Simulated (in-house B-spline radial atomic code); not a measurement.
# Np⁷⁸⁺: Hartree-Fock with and without relativity

Wanted: relativistic shifts in Np⁷⁸⁺, shell by shell.

The numbers are computed with in-house B-spline radial atomic code version 1 (Hartree-Fock averaged over the configuration, non-relativistic (point nucleus) and Dirac-Coulomb (finite nucleus); spherical all-electron atom at the radial basis limit), except any that are marked as measured or tabulated.

## (1) The atom as given

* element: neptunium (Z = 93)
* charge: +78
* electrons: 15
* configuration: [Ne] 3s2 3p3
* nucleus: point (non-relativistic run); Fermi, rms radius 5.744 fm (Dirac runs)

Outer shells as boxes (Hund's rule):

[Ne] 3s2 3p3
```
[Ne] core
3s [↑↓]
3p [↑ ][↑ ][↑ ]
```

The boxes draw the filling by Hund's rule, which heavy ions in jj coupling don't follow; these runs average over all states of the configuration.

## (2) Non-relativistic run

Settings, as recorded:

```ini
Z = 93
electrons = 15.0
configuration = [Ne] 3s2 3p3
hamiltonian = nr
method = hf
spin_polarised = False
```

## (3) Dirac-Coulomb run

Settings, as recorded:

```ini
Z = 93
electrons = 15.0
configuration = [Ne] 3s2 3p3
hamiltonian = dirac
method = hf
spin_polarised = False
nucleus = fermi
rms_radius = 5.743554869145866
mass_number = 237
atomic_mass = 237.04817164
speed_of_light = 137.035999084
```

## (4) Dirac-Coulomb run in the lowest jj configuration, 1s2 2s2 2p6 3s2 3p-2 3p+1

In configurations, a minus sign after the shell means j = l − 1/2 and a plus sign j = l + 1/2; the count of electrons follows.

The settings differ from step 3 so:

```diff
@@ -2,3 +2,3 @@
 electrons = 15.0
-configuration = [Ne] 3s2 3p3
+configuration = 1s2 2s2 2p6 3s2 3p-2 3p+1
 hamiltonian = dirac
```

Before running: How much does each shell's level and mean radius change with the Dirac Hamiltonian, and the total energy?

As calculated:

Levels and radii; the Dirac values are averaged over j with the occupations as weights.

| shell | ε non-rel. (eV) | ε Dirac (eV) | <r> non-rel. (bohr) | <r> Dirac (bohr) | change of <r> (%) |
| --- | --- | --- | --- | --- | --- |
| 1s | -110527.6 | -126929.8 | 0.01625 | 0.01343 | -17.34 |
| 2s | -24893.1 | -29662.7 | 0.06709 | 0.05498 | -18.04 |
| 2p | -24366.4 | -26156.4 | 0.05660 | 0.05116 | -9.61 |
| 3s | -10373.0 | -11863.6 | 0.1568 | 0.1356 | -13.49 |
| 3p | -10183.5 | -10858.2 | 0.1474 | 0.1363 | -7.51 |

What this shows: The total energy moves by -2327.06 hartree, or -13 %, between the two Hamiltonians (nuclear size included). The first-order mass-velocity and Darwin terms of the non-relativistic run add up to -1762.15 hartree, 76 % of it. Averaged over j, the 2s shell contracts most (-18.04 %). Spin-orbit coupling splits the 3p level by 1113.77 eV and the 2p level by 4134.26 eV. The lowest jj configuration lies 1105.70 eV below the average over the whole configuration. Breit terms add 30.2 hartree and QED terms 26.5 hartree.

Timing: 3 timed runs behind this needed 0.05 to 0.46 s of wall time each, on one thread (processor not recorded).
